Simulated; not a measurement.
# Si: a line through an energy map, part 2 of 2

Aim: follow the energy of Si (Fd-3m, No. 227; 2 atoms in the cell) along one coordinate, volume per atom, with the other held at c/a of the conventional cell = 0.834.

DFT PBE, scalar-relativistic, plane waves, PAW.

**12. The run at (21.93 Å³, 0.834)**

input.yaml

```yaml
crystal:
  lattice:
    - [0.0, 2.9739516344, 2.4790860824]
    - [2.9739516344, 0.0, 2.4790860824]
    - [2.9739516344, 2.9739516344, 0.0]
  atoms:
    - { symbol: Si, position: [0.5, 0.5, 0.5] }
    - { symbol: Si, position: [0.75, 0.75, 0.75] }
basis:
  ecutwfc: 420
kpoints:
  mp_grid: { grid: [10, 10, 10] }
hamiltonian:
  xc: pbe
  pseudopotentials: { kind: paw, paw: { folder: soft_1 } }
scf:
  occupations: { method: gaussian, width: 0.05 }
output:
  forces: true
  stress: true
  eigenvalues: true
```

Command:

```bash
dft run input.yaml --threads 1 --pin off --max-ram 2048MiB --backend cpu --events-out ev --progress --plain --runs-dir out
```

Log, shortened:

```text
[...]
SCF converged after 6 iterations
Free energy (F): -1271.344517 eV
[...]
E sigma→0 (E₀):  -1271.344204 eV
Entropy (-TS):   -0.000627 eV (-0.314 meV/atom)
Fermi energy:    5.439796 eV
[...]
--- Forces (eV/Å), atoms counted from 1 ---
  atom   1  Si    -0.00000000    -0.00000000     0.00000000
  atom   2  Si     0.00000000     0.00000000     0.00000000
[...]
--- Stress (GPa, compression-positive) ---
      -10.003754       0.000000       0.000000
        0.000000     -10.003754      -0.000000
        0.000000       0.000000       1.521431
  P = ⅓ Tr σ = -6.1620 GPa (-61.620 kbar)
--- Band table (eV; the first three rows and the last of 102) ---
  k-point 0: bands = ["-6.0214", "5.0112", "5.0112", "6.0289", "7.3761", "7.5213", "8.2441", "8.2441"]
[...]
```

Wall time 0.77 s (1 thread of AMD EPYC 9R45 (Zen 5), shared host); peak memory 0.36 GiB.

Energy on the map's scale: 139 meV/atom.

**13. Point (22.42 Å³, 0.834)**

Edit input.yaml of step 12 so:

```diff
@@ -2,5 +2,5 @@
   lattice:
-    - [0.0, 2.9739516344, 2.4790860824]
-    - [2.9739516344, 0.0, 2.4790860824]
-    - [2.9739516344, 2.9739516344, 0.0]
+    - [0.0, 2.995987028, 2.4974547865]
+    - [2.995987028, 0.0, 2.4974547865]
+    - [2.995987028, 2.995987028, 0.0]
   atoms:
```

Command:

```bash
dft run input.yaml --threads 1 --pin off --max-ram 2048MiB --backend cpu --events-out ev --progress --plain --runs-dir out
```

Log, shortened:

```text
Warning: RAYON_NUM_THREADS=1 ignored (pool sized by the plan → 1); use --threads N
[...]
[... 3 set-up lines as earlier in the session ...]
[...]
Crystal: 2 atoms, lattice volume = 44.834 Å³
Basis set: ecut = 420 eV, 881 PW (Γ), exchange–correlation on 54×54×60 points (8 copies of the dense FFT grid, shifted against one another)
Bands: 8, of which v1, the nominal top of the filled ones, is band 4 counted from 1 (3 counted from 0)
[... 1 set-up line as earlier in the session ...]
Space group: I41/amd (ITA 141), of the structure as read, at distance tolerance 3.6e-5 Å
k-points: 102 of 1000
[...]
SCF iter   1: F=—  HF=-1271.417748 eV  |F-HF|=—  |Δ(HF+E_count)|=         —  Δρ=3.88e-2  dr2=6.12e-1  ethr=3.10e-3  ⟨swp⟩=6.6  Hψ=7924  notcnv=0
[...]
SCF iter   7: F=-1271.302947 eV  HF=-1271.302947 eV  |F-HF|=1.02e-11  |Δ(HF+E_count)|=   3.94e-8  Δρ=1.30e-6  dr2=6.97e-10  ethr=1.25e-9  ⟨swp⟩=5.1  Hψ=3451  notcnv=0
the search or the solves at the SCF's close seem to have found levels that the self-consistency loop had missed (the run counts 1). By its estimate they hold under 1e-12 electrons; where the run keeps them, the occupations were computed again with them
[...]
SCF converged after 7 iterations
Free energy (F): -1271.302947 eV
[...]
E sigma→0 (E₀):  -1271.302652 eV
Entropy (-TS):   -0.000590 eV (-0.295 meV/atom)
Fermi energy:    5.252376 eV
[...]
--- Forces (eV/Å), atoms counted from 1 ---
  atom   1  Si    -0.00000000    -0.00000000     0.00000000
  atom   2  Si    -0.00000000    -0.00000000     0.00000000
[...]
--- Stress (GPa, compression-positive) ---
      -11.267092       0.000000       0.000000
        0.000000     -11.267092       0.000000
        0.000000       0.000000       0.406125
  P = ⅓ Tr σ = -7.3760 GPa (-73.760 kbar)
--- Band table (eV; the first three rows and the last of 102) ---
  k-point 0: bands = ["-6.0918", "4.8044", "4.8044", "5.8107", "6.9346", "7.2919", "8.0197", "8.0197"]
[...]
```

Run time: 1.2 s. Hardware: 1 thread of AMD EPYC 9R45 (Zen 5), shared host; peak memory 0.37 GiB.

Energy on the map's scale: 160 meV/atom.

**14. The run at (22.91 Å³, 0.834)**

Edit input.yaml of step 13 so:

```diff
@@ -2,5 +2,5 @@
   lattice:
-    - [0.0, 2.995987028, 2.4974547865]
-    - [2.995987028, 0.0, 2.4974547865]
-    - [2.995987028, 2.995987028, 0.0]
+    - [0.0, 3.0176590533, 2.5155205868]
+    - [3.0176590533, 0.0, 2.5155205868]
+    - [3.0176590533, 3.0176590533, 0.0]
   atoms:
```

Command:

```bash
dft run input.yaml --threads 1 --pin off --max-ram 2048MiB --backend cpu --events-out ev --progress --plain --runs-dir out
```

Log, shortened:

```text
[...]
SCF converged after 7 iterations
Free energy (F): -1271.254506 eV
[...]
E sigma→0 (E₀):  -1271.254254 eV
Entropy (-TS):   -0.000504 eV (-0.252 meV/atom)
Fermi energy:    5.078580 eV
[...]
--- Forces (eV/Å), atoms counted from 1 ---
  atom   1  Si     0.00000000     0.00000000     0.00000000
  atom   2  Si     0.00000000     0.00000000     0.00000000
[...]
--- Stress (GPa, compression-positive) ---
      -12.351524       0.000000       0.000000
        0.000000     -12.351524       0.000000
        0.000000       0.000000      -0.616659
  P = ⅓ Tr σ = -8.4399 GPa (-84.399 kbar)
--- Band table (eV; the first three rows and the last of 102) ---
  k-point 0: bands = ["-6.1597", "4.6057", "4.6057", "5.6011", "6.5114", "7.0715", "7.8035", "7.8035"]
[...]
```

Wall time 0.82 s (1 thread of AMD EPYC 9R45 (Zen 5), shared host); peak memory 0.36 GiB.

On the map this point reads 184 meV/atom.

**15. What came out**

The summary covers parts 1 to 2.

| volume per atom (Å³) | step | energy (meV/atom) | slope (meV/atom per Å³) | pressure (GPa) |
| --- | --- | --- | --- | --- |
| 18.00 | 3 | 178 | −78 | 12.6 |
| 18.49 | 4 | 145 | −56 | 9.0 |
| 18.98 | 5 | 122 | −37 | 5.9 |
| 19.47 | 6 | 108 | −20 | 3.2 |
| 19.96 | 7 | 102 | −5 | 0.8 |
| 20.45 | 8 | 103 | 8 | −1.3 |
| 20.94 | 9 | 110 | 20 | −3.2 |
| 21.43 | 10 | 122 | 30 | −4.8 |
| 21.93 | 12 | 139 | 38 | −6.2 |
| 22.42 | 13 | 160 | 46 | −7.4 |
| 22.91 | 14 | 184 | 53 | −8.4 |

Energies count from the relaxed crystal. Slopes come from the forces (and the stress, where the cell changes), not from differences of energies.

| run | outcome |
| --- | --- |
| step 11, run with mp_grid.grid [8, 8, 8], occupations.method tetrahedron, ecutwfc left out, width left out (against step 10) | +0.3 meV/atom |

In words: The lowest point of the line is at 19.96 Å³, 102 meV/atom from the zero. A fit to energies and slopes at the lowest point and its two neighbours puts the minimum at 20.139 Å³, with a curvature of about 27 meV/atom per (Å³)². V·d²E/dV² there is about 88 GPa, a bulk modulus under this line's constraint. The highest point computed, at 22.91 Å³, lies 82 meV/atom above the lowest. This is one cut through a surface in two coordinates; the map's lowest point lies off it. 

The gaps are Kohn-Sham values of a semilocal functional, not quasiparticle or optical gaps. Such gaps usually fall short of the measured ones.
